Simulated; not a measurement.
# CaMgNi4: a trial structure relaxed, part 3 of 3

Aim: relax CaMgNi4 from this start, structure listed in a database for this formula (F-43m, No. 216), and see where it ends.

DFT PBE, scalar-relativistic, plane waves, PAW. The steps go on from the part before.

## Step 4: A further run, with the input changed

Contents of input.yaml:

```yaml
crystal:
  lattice:
    - [0.0, 3.5086617023, 3.5086617023]
    - [3.5086617023, 0.0, 3.5086617023]
    - [3.5086617023, 3.5086617023, 0.0]
  atoms:
    - { symbol: Ca, position: [0.5, 0.5, 0.5] }
    - { symbol: Mg, position: [0.75, 0.75, 0.75] }
    - { symbol: Ni, position: [0.12426233, 0.12426233, 0.12426233] }
    - { symbol: Ni, position: [0.6272130101, 0.12426233, 0.12426233] }
    - { symbol: Ni, position: [0.12426233, 0.6272130101, 0.12426233] }
    - { symbol: Ni, position: [0.12426233, 0.12426233, 0.6272130101] }
basis:
  ecutwfc: 420
kpoints:
  mp_grid: { grid: [1, 1, 1] }
hamiltonian:
  xc: pbe
scf:
  occupations: { method: gaussian, width: 0.1 }
  max_iter: 75
output:
  forces: true
  eigenvalues: true
  stress: true
```

Command:

```sh
dft run input.yaml --threads 1 --pin off --max-ram 2560MiB --backend cpu --events-out ev --progress --plain --runs-dir out
```

Log, cut to the lines that bear on the results:

```text
Warning: RAYON_NUM_THREADS=1 ignored (pool sized by the plan → 1); use --threads N
[...]
Pseudopotentials: kind: paw
Pseudopotential: Ca, paw, valence charge 10, recommended cutoff 420 eV (normal), Ca.paw
Pseudopotential: Mg, paw, valence charge 10, recommended cutoff 420 eV (normal), Mg.paw
Pseudopotential: Ni, paw, valence charge 18, recommended cutoff 420 eV (normal), Ni.paw
Functional definition: PBE
[...]
Crystal: 6 atoms, lattice volume = 86.388 Å³
[...]
  atom   2  Mg    -0.00000000     0.00000000    -0.00000000
  atom   3  Ni    -0.20929107    -0.20929107    -0.20929107
  atom   4  Ni    -0.20929107     0.20929107     0.20929107
  atom   5  Ni     0.20929107    -0.20929107     0.20929107
  atom   6  Ni     0.20929107     0.20929107    -0.20929107
[...]
--- Stress (GPa, compression-positive) ---
       15.454316      -0.000000       0.000000
       -0.000000      15.454316      -0.000000
        0.000000      -0.000000      15.454316
  P = ⅓ Tr σ = 15.4543 GPa (154.543 kbar)
--- Band table (eV) ---
[...]
```

Run time: 1.3 s. Hardware: 1 thread of Arm Neoverse V1, shared host; peak memory 0.29 GiB.

## Step 5: A look at that input

The run converged and reported no error. It gives a pressure of 15 GPa, far from the sound run.

Look at the input: kpoints.mp_grid.grid is [1, 1, 1]. Band dispersion is ignored when only one k-point is used.

The way back: set kpoints.mp_grid.grid to [10, 10, 10].

```
    run     ending  energy change  pressure (GPa)  gap (eV)  force (eV/Å)  cycles     time
 step 3  converged              0             0.0      0.00          0.00       -  2.4 min
altered  converged  +1.93 eV/atom            15.5      0.00          0.36      14    1.3 s
```

Changing the k-point mesh moves the energy by +1.93 eV/atom, and the pressure goes from 0.0 to 15.5 GPa and the largest force goes from 0.00 to 0.36 eV/Å. The energy is not variational in the mesh, so the sign tells nothing.

## Step 6: Results

This closing draws on all 3 parts. Changes of volume or cell count from the first structure of part 1.

Formation energies count from the elements, computed with the same settings in runs not shown here.

```
                          quantity                                                                      value
               cell (conventional)  a = 7.017 Å, b = 7.017 Å, c = 7.017 Å, α = 90.00°, β = 90.00°, γ = 90.00°
                       space group                                                            F-43m (No. 216)
                            volume                                                              14.40 Å³/atom
                   gap on the mesh                                                               none (metal)
formation energy from the elements                                                             -0.200 eV/atom
```

The space group stayed F-43m, and from the first guess the volume went from 13.95 to 14.40 Å³/atom. With -0.20 eV/atom it lies under the elements, which doesn't yet make it stable against other compounds of them. A spin-polarised run here lost its starting moments, which speaks against magnetism, though one start doesn't rule it out.
